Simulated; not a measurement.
# AlGa₂H (triplet): B2PLYP, RPA-PBE over a scan of the distance Al2–H4, cc-pVDZ

Aim: run AlGa₂H (triplet) with these functionals over a scan of the distance Al2–H4, and hold them against the top wave-function level at the same points.

Computed with an electronic-structure code, Gaussian basis. Level: cc-pVDZ, all electrons in the functionals, frozen cores in the correlation of double hybrids and RPA.

To be run: B2PLYP, RPA-PBE, at 1.465 Å; 1.662 Å; 1.846 Å; 1.989 Å; 2.216 Å; 2.524 Å; 3.007 Å; 3.426 Å; 4.007 Å; 5.015 Å; 6.344 Å (not every functional at every point).

35 further runs of the same task are left out: 4 for a mislabelled method, 3 for a known fault of the program, 20 that didn't finish, 8 set aside as unsound or not needed.

### 1 What is computed

The geometry derives from a PBE0/def2-TZVP stationary point (not a proven minimum). One bond is set to the value named and the two fragments are kept rigid. No spin-orbit coupling is included. The filled d shell of Ga may be among the frozen orbitals whatever the setting's name suggests; the logs give the count.

4 atoms, charge 0, spin multiplicity 3.

Atoms are counted from 1 here; the program's logs count them from 0.

Bond lengths: Ga1–Al2 2.555 Å, Al2–Ga3 2.555 Å, Al2–H4 1.846 Å. Angles: Ga1–Al2–Ga3 72.4°, Ga1–Al2–H4 52.9°, Ga3–Al2–H4 52.9°.

No dispersion term is added.

The geometry shown and the zero of energy belong to the point 1.846 Å. The yardstick, UCCSDT(Q), and other wave-function levels (R restricted, U unrestricted, valence and pair active spaces) come from earlier runs.

### 2 B2PLYP, 1.465 Å

Contents of in.yaml:

```yaml
crystal:
  periodic: [false, false, false]
  atoms:
    - {symbol: Ga, position_ang: [-0.002865, 0.338052, 1.508986]}
    - {symbol: Al, position_ang: [-0.021111, -1.723333, 0.000000]}
    - {symbol: Ga, position_ang: [-0.002865, 0.338052, -1.508986]}
    - {symbol: H, position_ang: [0.961481, -0.636716, 0.000000]}
basis:
  gaussian: {orbitals: cc-pVDZ}
magnetization: {spin_polarized: true, initial_magnetization: 2}
hamiltonian: {xc: {name: B2PLYP}}
correlation: {electrons: outside_noble_gas}
```

The run is started by

```
$ dft run in.yaml --threads 1 --pin off --events-out ev --progress --plain --max-ram 2393MiB
```

Output:

```text
Functional definition: B2PLYP
  name "B2PLYP"
  cite "Grimme, J. Chem. Phys. 124, 034108 (2006) doi:10.1063/1.2148954"
  cite "Becke, Phys. Rev. A 38, 3098 (1988) doi:10.1103/PhysRevA.38.3098"
  cite "Lee, Yang & Parr, Phys. Rev. B 37, 785 (1988) doi:10.1103/PhysRevB.37.785"
  parameter a = 0.53
  parameter c = 0.27
  exchange = (1 - a)*b88_x + a*exact_x
  correlation = (1 - c)*lyp_c + c*(mp2_os + mp2_ss)
872 factors; integrals over basis functions are off by at most 7.1e-4 eV
mean field evaluation 1: about -111337.0576 eV, gradient 9.6e0 eV
mean field evaluation 2: about -111337.0607 eV, gradient 9.6e0 eV
mean field evaluation 4: about -111337.9900 eV, gradient 1.3e0 eV
mean field evaluation 8: about -111338.0207 eV, gradient 1.1e-1 eV
mean field evaluation 16: about -111338.0223 eV, gradient 3.2e-3 eV
mean field evaluation 32: about -111338.0111 eV, gradient 6.7e-1 eV
mean field -111338.02228440 eV, -4091.5968513298 hartree, gradient 2.5e-6 eV, S^2 2.023220; 6 other end points of the search recorded, 0 dependent functions left out
33 core orbitals not correlated: weight in the atoms' cores, before any rotation towards them, 0.998 or more for the frozen orbitals, at most 0.002 for the correlated occupied ones
reference -111338.02241194 eV, -4091.5968560168 hartree; 6, 4 occupied and 38, 40 virtual orbitals, 872 factors
second order -5.74590180 eV of doubles, -0.00000000 eV of singles
Total energy: -111339.57380543 eV, -4091.6538686758 hartree
```

Run time: 24 s. Hardware: 1 thread of AMD EPYC 7R43, shared host.

From the report: ⟨S²⟩ of the determinant 2.023 (pure triplet: 2.00).

### 3 B2PLYP, 1.662 Å

Contents of in.yaml:

```yaml
crystal:
  periodic: [false, false, false]
  atoms:
    - {symbol: Ga, position_ang: [-0.003660, 0.337172, 1.508986]}
    - {symbol: Al, position_ang: [-0.021906, -1.724213, 0.000000]}
    - {symbol: Ga, position_ang: [-0.003660, 0.337172, -1.508986]}
    - {symbol: H, position_ang: [1.092816, -0.491477, 0.000000]}
basis:
  gaussian: {orbitals: cc-pVDZ}
magnetization: {spin_polarized: true, initial_magnetization: 2}
hamiltonian: {xc: {name: B2PLYP}}
correlation: {electrons: outside_noble_gas}
```

Launched as before.

Output:

```text
Functional definition: B2PLYP
  name "B2PLYP"
  cite "Grimme, J. Chem. Phys. 124, 034108 (2006) doi:10.1063/1.2148954"
  cite "Becke, Phys. Rev. A 38, 3098 (1988) doi:10.1103/PhysRevA.38.3098"
  cite "Lee, Yang & Parr, Phys. Rev. B 37, 785 (1988) doi:10.1103/PhysRevB.37.785"
  parameter a = 0.53
  parameter c = 0.27
  exchange = (1 - a)*b88_x + a*exact_x
  correlation = (1 - c)*lyp_c + c*(mp2_os + mp2_ss)
872 factors; integrals over basis functions are off by at most 8.1e-4 eV
mean field evaluation 1: about -111337.7256 eV, gradient 8.3e0 eV
mean field evaluation 2: about -111337.7308 eV, gradient 8.3e0 eV
mean field evaluation 4: about -111338.4615 eV, gradient 1.0e0 eV
mean field evaluation 8: about -111338.4857 eV, gradient 1.0e-1 eV
mean field evaluation 16: about -111338.4867 eV, gradient 1.6e-3 eV
mean field evaluation 32: about -111338.4756 eV, gradient 6.6e-1 eV
mean field -111338.48672888 eV, -4091.6139193495 hartree, gradient 6.3e-6 eV, S^2 2.022792; 4 other end points of the search recorded, 0 dependent functions left out
33 core orbitals not correlated: weight in the atoms' cores, before any rotation towards them, 0.998 or more for the frozen orbitals, at most 0.002 for the correlated occupied ones
reference -111338.48685667 eV, -4091.6139240456 hartree; 6, 4 occupied and 38, 40 virtual orbitals, 872 factors
second order -5.73042847 eV of doubles, -0.00000000 eV of singles
Total energy: -111340.03407235 eV, -4091.6707831734 hartree
```

It took 18 s on 1 thread of AMD EPYC 7R43, shared host.

From the report: ⟨S²⟩ of the determinant 2.023 (pure triplet: 2.00).

### 4 B2PLYP, 1.846 Å

Contents of in.yaml:

```yaml
crystal:
  periodic: [false, false, false]
  atoms:
    - {symbol: Ga, position_ang: [-0.004403, 0.336351, 1.508986]}
    - {symbol: Al, position_ang: [-0.022649, -1.725034, 0.000000]}
    - {symbol: Ga, position_ang: [-0.004403, 0.336351, -1.508986]}
    - {symbol: H, position_ang: [1.215461, -0.355847, 0.000000]}
basis:
  gaussian: {orbitals: cc-pVDZ}
magnetization: {spin_polarized: true, initial_magnetization: 2}
hamiltonian: {xc: {name: B2PLYP}}
correlation: {electrons: outside_noble_gas}
```

Same command.

Output:

```text
Functional definition: B2PLYP
  name "B2PLYP"
  cite "Grimme, J. Chem. Phys. 124, 034108 (2006) doi:10.1063/1.2148954"
  cite "Becke, Phys. Rev. A 38, 3098 (1988) doi:10.1103/PhysRevA.38.3098"
  cite "Lee, Yang & Parr, Phys. Rev. B 37, 785 (1988) doi:10.1103/PhysRevB.37.785"
  parameter a = 0.53
  parameter c = 0.27
  exchange = (1 - a)*b88_x + a*exact_x
  correlation = (1 - c)*lyp_c + c*(mp2_os + mp2_ss)
872 factors; integrals over basis functions are off by at most 9.5e-4 eV
mean field evaluation 1: about -111337.9455 eV, gradient 7.4e0 eV
mean field evaluation 2: about -111337.9525 eV, gradient 7.4e0 eV
mean field evaluation 4: about -111338.5715 eV, gradient 8.3e-1 eV
mean field evaluation 8: about -111338.5919 eV, gradient 9.5e-2 eV
mean field evaluation 16: about -111338.5927 eV, gradient 1.3e-3 eV
mean field evaluation 32: about -111338.5817 eV, gradient 6.5e-1 eV
mean field -111338.59274090 eV, -4091.6178152193 hartree, gradient 4.7e-6 eV, S^2 2.022618; 4 other end points of the search recorded, 0 dependent functions left out
33 core orbitals not correlated: weight in the atoms' cores, before any rotation towards them, 0.999 or more for the frozen orbitals, at most 0.002 for the correlated occupied ones
reference -111338.59286945 eV, -4091.6178199435 hartree; 6, 4 occupied and 38, 40 virtual orbitals, 872 factors
second order -5.71131307 eV of doubles, -0.00000000 eV of singles
Total energy: -111340.13492398 eV, -4091.6744894021 hartree
```

Run time: 13 s. Hardware: 1 thread of AMD EPYC 7R43, shared host.

From the report: ⟨S²⟩ of the determinant 2.023 (pure triplet: 2.00).

### 5 B2PLYP, 1.989 Å

Contents of in.yaml:

```yaml
crystal:
  periodic: [false, false, false]
  atoms:
    - {symbol: Ga, position_ang: [-0.004981, 0.335712, 1.508986]}
    - {symbol: Al, position_ang: [-0.023227, -1.725673, 0.000000]}
    - {symbol: Ga, position_ang: [-0.004981, 0.335712, -1.508986]}
    - {symbol: H, position_ang: [1.310818, -0.250395, 0.000000]}
basis:
  gaussian: {orbitals: cc-pVDZ}
magnetization: {spin_polarized: true, initial_magnetization: 2}
hamiltonian: {xc: {name: B2PLYP}}
correlation: {electrons: outside_noble_gas}
```

The command is unchanged.

Output:

```text
Functional definition: B2PLYP
  name "B2PLYP"
  cite "Grimme, J. Chem. Phys. 124, 034108 (2006) doi:10.1063/1.2148954"
  cite "Becke, Phys. Rev. A 38, 3098 (1988) doi:10.1103/PhysRevA.38.3098"
  cite "Lee, Yang & Parr, Phys. Rev. B 37, 785 (1988) doi:10.1103/PhysRevB.37.785"
  parameter a = 0.53
  parameter c = 0.27
  exchange = (1 - a)*b88_x + a*exact_x
  correlation = (1 - c)*lyp_c + c*(mp2_os + mp2_ss)
872 factors; integrals over basis functions are off by at most 1.0e-3 eV
mean field evaluation 1: about -111337.9763 eV, gradient 7.0e0 eV
mean field evaluation 2: about -111337.9818 eV, gradient 7.0e0 eV
mean field evaluation 4: about -111338.5463 eV, gradient 7.7e-1 eV
mean field evaluation 8: about -111338.5667 eV, gradient 9.3e-2 eV
mean field evaluation 16: about -111338.5675 eV, gradient 1.9e-3 eV
mean field evaluation 32: about -111338.5567 eV, gradient 6.4e-1 eV
mean field -111338.56753713 eV, -4091.6168889979 hartree, gradient 4.1e-6 eV, S^2 2.022433; 4 other end points of the search recorded, 0 dependent functions left out
33 core orbitals not correlated: weight in the atoms' cores, before any rotation towards them, 0.999 or more for the frozen orbitals, at most 0.001 for the correlated occupied ones
reference -111338.56766654 eV, -4091.6168937537 hartree; 6, 4 occupied and 38, 40 virtual orbitals, 872 factors
second order -5.69244586 eV of doubles, -0.00000000 eV of singles
Total energy: -111340.10462692 eV, -4091.6733760059 hartree
```

Run time: 12 s. Hardware: 1 thread of AMD EPYC 7R43, shared host.

From the report: ⟨S²⟩ of the determinant 2.022 (pure triplet: 2.00).

From 1.846 Å: +2.9 kJ/mol.

### 6 B2PLYP, 2.216 Å

Contents of in.yaml:

```yaml
crystal:
  periodic: [false, false, false]
  atoms:
    - {symbol: Ga, position_ang: [-0.005897, 0.334698, 1.508986]}
    - {symbol: Al, position_ang: [-0.024143, -1.726687, 0.000000]}
    - {symbol: Ga, position_ang: [-0.005897, 0.334698, -1.508986]}
    - {symbol: H, position_ang: [1.462153, -0.083038, 0.000000]}
basis:
  gaussian: {orbitals: cc-pVDZ}
magnetization: {spin_polarized: true, initial_magnetization: 2}
hamiltonian: {xc: {name: B2PLYP}}
correlation: {electrons: outside_noble_gas}
```

Launched as before.

Output:

```text
Functional definition: B2PLYP
  name "B2PLYP"
  cite "Grimme, J. Chem. Phys. 124, 034108 (2006) doi:10.1063/1.2148954"
  cite "Becke, Phys. Rev. A 38, 3098 (1988) doi:10.1103/PhysRevA.38.3098"
  cite "Lee, Yang & Parr, Phys. Rev. B 37, 785 (1988) doi:10.1103/PhysRevB.37.785"
  parameter a = 0.53
  parameter c = 0.27
  exchange = (1 - a)*b88_x + a*exact_x
  correlation = (1 - c)*lyp_c + c*(mp2_os + mp2_ss)
872 factors; integrals over basis functions are off by at most 9.2e-4 eV
mean field evaluation 1: about -111337.8842 eV, gradient 6.5e0 eV
mean field evaluation 2: about -111337.8877 eV, gradient 6.5e0 eV
mean field evaluation 4: about -111338.4064 eV, gradient 7.8e-1 eV
mean field evaluation 8: about -111338.4276 eV, gradient 1.0e-1 eV
mean field evaluation 16: about -111338.4286 eV, gradient 1.5e-3 eV
mean field evaluation 32: about -111337.7669 eV, gradient 2.9e0 eV
mean field -111338.42858132 eV, -4091.6117824659 hartree, gradient 8.2e-6 eV, S^2 2.021983; 4 other end points of the search recorded, 0 dependent functions left out
33 core orbitals not correlated: weight in the atoms' cores, before any rotation towards them, 0.999 or more for the frozen orbitals, at most 0.001 for the correlated occupied ones
reference -111338.42871143 eV, -4091.6117872477 hartree; 6, 4 occupied and 38, 40 virtual orbitals, 872 factors
second order -5.65816295 eV of doubles, -0.00000000 eV of singles
Total energy: -111339.95641543 eV, -4091.6679293340 hartree
```

Run time: 10 s. Hardware: 1 thread of AMD EPYC 7R43, shared host.

From the report: ⟨S²⟩ of the determinant 2.022 (pure triplet: 2.00).

From 1.846 Å: +17.2 kJ/mol.

### 7 B2PLYP, 2.524 Å

Contents of in.yaml:

```yaml
crystal:
  periodic: [false, false, false]
  atoms:
    - {symbol: Ga, position_ang: [-0.007141, 0.333323, 1.508986]}
    - {symbol: Al, position_ang: [-0.025387, -1.728062, 0.000000]}
    - {symbol: Ga, position_ang: [-0.007141, 0.333323, -1.508986]}
    - {symbol: H, position_ang: [1.667488, 0.144036, 0.000000]}
basis:
  gaussian: {orbitals: cc-pVDZ}
magnetization: {spin_polarized: true, initial_magnetization: 2}
hamiltonian: {xc: {name: B2PLYP}}
correlation: {electrons: outside_noble_gas}
```

Launched as before.

Output:

```text
Functional definition: B2PLYP
  name "B2PLYP"
  cite "Grimme, J. Chem. Phys. 124, 034108 (2006) doi:10.1063/1.2148954"
  cite "Becke, Phys. Rev. A 38, 3098 (1988) doi:10.1103/PhysRevA.38.3098"
  cite "Lee, Yang & Parr, Phys. Rev. B 37, 785 (1988) doi:10.1103/PhysRevB.37.785"
  parameter a = 0.53
  parameter c = 0.27
  exchange = (1 - a)*b88_x + a*exact_x
  correlation = (1 - c)*lyp_c + c*(mp2_os + mp2_ss)
872 factors; integrals over basis functions are off by at most 8.2e-4 eV
mean field evaluation 1: about -111337.5825 eV, gradient 6.1e0 eV
mean field evaluation 2: about -111337.5955 eV, gradient 6.1e0 eV
mean field evaluation 4: about -111338.1002 eV, gradient 8.6e-1 eV
mean field evaluation 8: about -111338.1262 eV, gradient 1.2e-1 eV
mean field evaluation 16: about -111338.1277 eV, gradient 4.1e-3 eV
mean field evaluation 32: about -111338.0103 eV, gradient 8.1e-1 eV
mean field -111338.12772878 eV, -4091.6007263391 hartree, gradient 5.5e-6 eV, S^2 2.021441; 4 other end points of the search recorded, 0 dependent functions left out
33 core orbitals not correlated: weight in the atoms' cores, before any rotation towards them, 0.999 or more for the frozen orbitals, at most 0.001 for the correlated occupied ones
reference -111338.12786065 eV, -4091.6007311855 hartree; 6, 4 occupied and 38, 40 virtual orbitals, 872 factors
second order -5.61463290 eV of doubles, -0.00000000 eV of singles
Total energy: -111339.64381154 eV, -4091.6564413529 hartree
```

It took 13 s on 1 thread of AMD EPYC 7R43, shared host.

From the report: ⟨S²⟩ of the determinant 2.021 (pure triplet: 2.00).

From 1.846 Å: +47.4 kJ/mol.

### 8 B2PLYP, 3.007 Å

Contents of in.yaml:

```yaml
crystal:
  periodic: [false, false, false]
  atoms:
    - {symbol: Ga, position_ang: [-0.009091, 0.331167, 1.508986]}
    - {symbol: Al, position_ang: [-0.027337, -1.730218, 0.000000]}
    - {symbol: Ga, position_ang: [-0.009091, 0.331167, -1.508986]}
    - {symbol: H, position_ang: [1.989492, 0.500129, 0.000000]}
basis:
  gaussian: {orbitals: cc-pVDZ}
magnetization: {spin_polarized: true, initial_magnetization: 2}
hamiltonian: {xc: {name: B2PLYP}}
correlation: {electrons: outside_noble_gas}
```

Launched as before.

Output:

```text
Functional definition: B2PLYP
  name "B2PLYP"
  cite "Grimme, J. Chem. Phys. 124, 034108 (2006) doi:10.1063/1.2148954"
  cite "Becke, Phys. Rev. A 38, 3098 (1988) doi:10.1103/PhysRevA.38.3098"
  cite "Lee, Yang & Parr, Phys. Rev. B 37, 785 (1988) doi:10.1103/PhysRevB.37.785"
  parameter a = 0.53
  parameter c = 0.27
  exchange = (1 - a)*b88_x + a*exact_x
  correlation = (1 - c)*lyp_c + c*(mp2_os + mp2_ss)
872 factors; integrals over basis functions are off by at most 6.0e-4 eV
mean field evaluation 1: about -111336.8604 eV, gradient 6.3e0 eV
mean field evaluation 2: about -111336.8716 eV, gradient 6.3e0 eV
mean field evaluation 4: about -111337.4499 eV, gradient 9.8e-1 eV
mean field evaluation 8: about -111337.4839 eV, gradient 1.6e-1 eV
mean field evaluation 16: about -111337.4877 eV, gradient 7.9e-3 eV
mean field evaluation 32: about -111337.4877 eV, gradient 1.0e-5 eV
mean field -111337.48767766 eV, -4091.5772048944 hartree, gradient 5.6e-6 eV, S^2 2.025073; 6 other end points of the search recorded, 0 dependent functions left out
33 core orbitals not correlated: weight in the atoms' cores, before any rotation towards them, 0.999 or more for the frozen orbitals, at most 0.001 for the correlated occupied ones
reference -111337.48781068 eV, -4091.5772097827 hartree; 6, 4 occupied and 38, 40 virtual orbitals, 872 factors
second order -5.58851300 eV of doubles, -0.00000000 eV of singles
Total energy: -111338.99670919 eV, -4091.6326607802 hartree
```

Run time: 17 s. Hardware: 1 thread of AMD EPYC 7R43, shared host.

From the report: ⟨S²⟩ of the determinant 2.025 (pure triplet: 2.00).

From 1.846 Å: +109.8 kJ/mol.

### 9 RPA-PBE, 1.465 Å

Contents of in.yaml:

```yaml
crystal:
  periodic: [false, false, false]
  atoms:
    - {symbol: Ga, position_ang: [-0.002865, 0.338052, 1.508986]}
    - {symbol: Al, position_ang: [-0.021111, -1.723333, 0.000000]}
    - {symbol: Ga, position_ang: [-0.002865, 0.338052, -1.508986]}
    - {symbol: H, position_ang: [0.961481, -0.636716, 0.000000]}
basis:
  gaussian: {orbitals: cc-pVDZ}
magnetization: {spin_polarized: true, initial_magnetization: 2}
hamiltonian: {xc: {name: PBE}}
correlation: {method: rpa, electrons: outside_noble_gas}
```

Same command.

Output:

```text
Functional definition: PBE
  name "PBE"
  cite "Perdew, Burke & Ernzerhof, Phys. Rev. Lett. 77, 3865 (1996) doi:10.1103/PhysRevLett.77.3865"
  parent pbe
  parameter kappa = 0.804
  parameter beta = 0.06672455060314922
  exchange = pbe_x(kappa = kappa, mu = beta*pi^2/3)
  correlation = pbe_c(beta = beta)
872 factors; integrals over basis functions are off by at most 7.1e-4 eV
mean field evaluation 1: about -111343.7657 eV, gradient 1.7e1 eV
mean field evaluation 2: about -111343.7616 eV, gradient 1.7e1 eV
mean field evaluation 4: about -111345.1580 eV, gradient 9.2e0 eV
mean field evaluation 8: about -111346.3018 eV, gradient 1.9e-1 eV
mean field evaluation 16: about -111346.3023 eV, gradient 5.4e-4 eV
mean field evaluation 32: about -111346.2725 eV, gradient 7.2e-1 eV
mean field evaluation 64: about -111343.7598 eV, gradient 6.5e0 eV
mean field evaluation 96: about -111342.8507 eV, gradient 1.6e1 eV
mean field evaluation 128: about -111345.1000 eV, gradient 1.5e0 eV
mean field -111346.30225110 eV, -4091.9011344936 hartree, gradient 3.6e-6 eV, S^2 2.006286; 10 other end points of the search recorded, 0 dependent functions left out
33 core orbitals not correlated: weight in the atoms' cores, before any rotation towards them, 0.995 or more for the frozen orbitals, at most 0.005 for the correlated occupied ones
reference -111262.38734855 eV, -4088.8173187044 hartree; 6, 4 occupied and 38, 40 virtual orbitals, 872 factors
Total energy: -111271.29895384 eV, -4089.1448141583 hartree
```

It took 32 s on 1 thread of AMD EPYC 7R43, shared host.

From the report: ⟨S²⟩ of the determinant 2.006 (pure triplet: 2.00).

### 10 RPA-PBE, 1.662 Å

Contents of in.yaml:

```yaml
crystal:
  periodic: [false, false, false]
  atoms:
    - {symbol: Ga, position_ang: [-0.003660, 0.337172, 1.508986]}
    - {symbol: Al, position_ang: [-0.021906, -1.724213, 0.000000]}
    - {symbol: Ga, position_ang: [-0.003660, 0.337172, -1.508986]}
    - {symbol: H, position_ang: [1.092816, -0.491477, 0.000000]}
basis:
  gaussian: {orbitals: cc-pVDZ}
magnetization: {spin_polarized: true, initial_magnetization: 2}
hamiltonian: {xc: {name: PBE}}
correlation: {method: rpa, electrons: outside_noble_gas}
```

Same command.

Output:

```text
Functional definition: PBE
  name "PBE"
  cite "Perdew, Burke & Ernzerhof, Phys. Rev. Lett. 77, 3865 (1996) doi:10.1103/PhysRevLett.77.3865"
  parent pbe
  parameter kappa = 0.804
  parameter beta = 0.06672455060314922
  exchange = pbe_x(kappa = kappa, mu = beta*pi^2/3)
  correlation = pbe_c(beta = beta)
872 factors; integrals over basis functions are off by at most 8.1e-4 eV
mean field evaluation 1: about -111344.7373 eV, gradient 1.5e1 eV
mean field evaluation 2: about -111344.7372 eV, gradient 1.5e1 eV
mean field evaluation 4: about -111346.3074 eV, gradient 6.0e0 eV
mean field evaluation 8: about -111346.7868 eV, gradient 2.1e-1 eV
mean field evaluation 16: about -111346.7873 eV, gradient 2.9e-4 eV
mean field evaluation 32: about -111346.1900 eV, gradient 2.7e-6 eV
mean field evaluation 64: about -111346.7862 eV, gradient 1.7e-1 eV
mean field -111346.78734731 eV, -4091.9189614504 hartree, gradient 8.5e-6 eV, S^2 2.006189; 7 other end points of the search recorded, 0 dependent functions left out
33 core orbitals not correlated: weight in the atoms' cores, before any rotation towards them, 0.996 or more for the frozen orbitals, at most 0.004 for the correlated occupied ones
reference -111262.88039011 eV, -4088.8354376474 hartree; 6, 4 occupied and 38, 40 virtual orbitals, 872 factors
Total energy: -111271.76441826 eV, -4089.1619196603 hartree
```

Run time: 17 s. Hardware: 1 thread of AMD EPYC 7R43, shared host.

From the report: ⟨S²⟩ of the determinant 2.006 (pure triplet: 2.00).

(Part 1 of 2 ends here.)
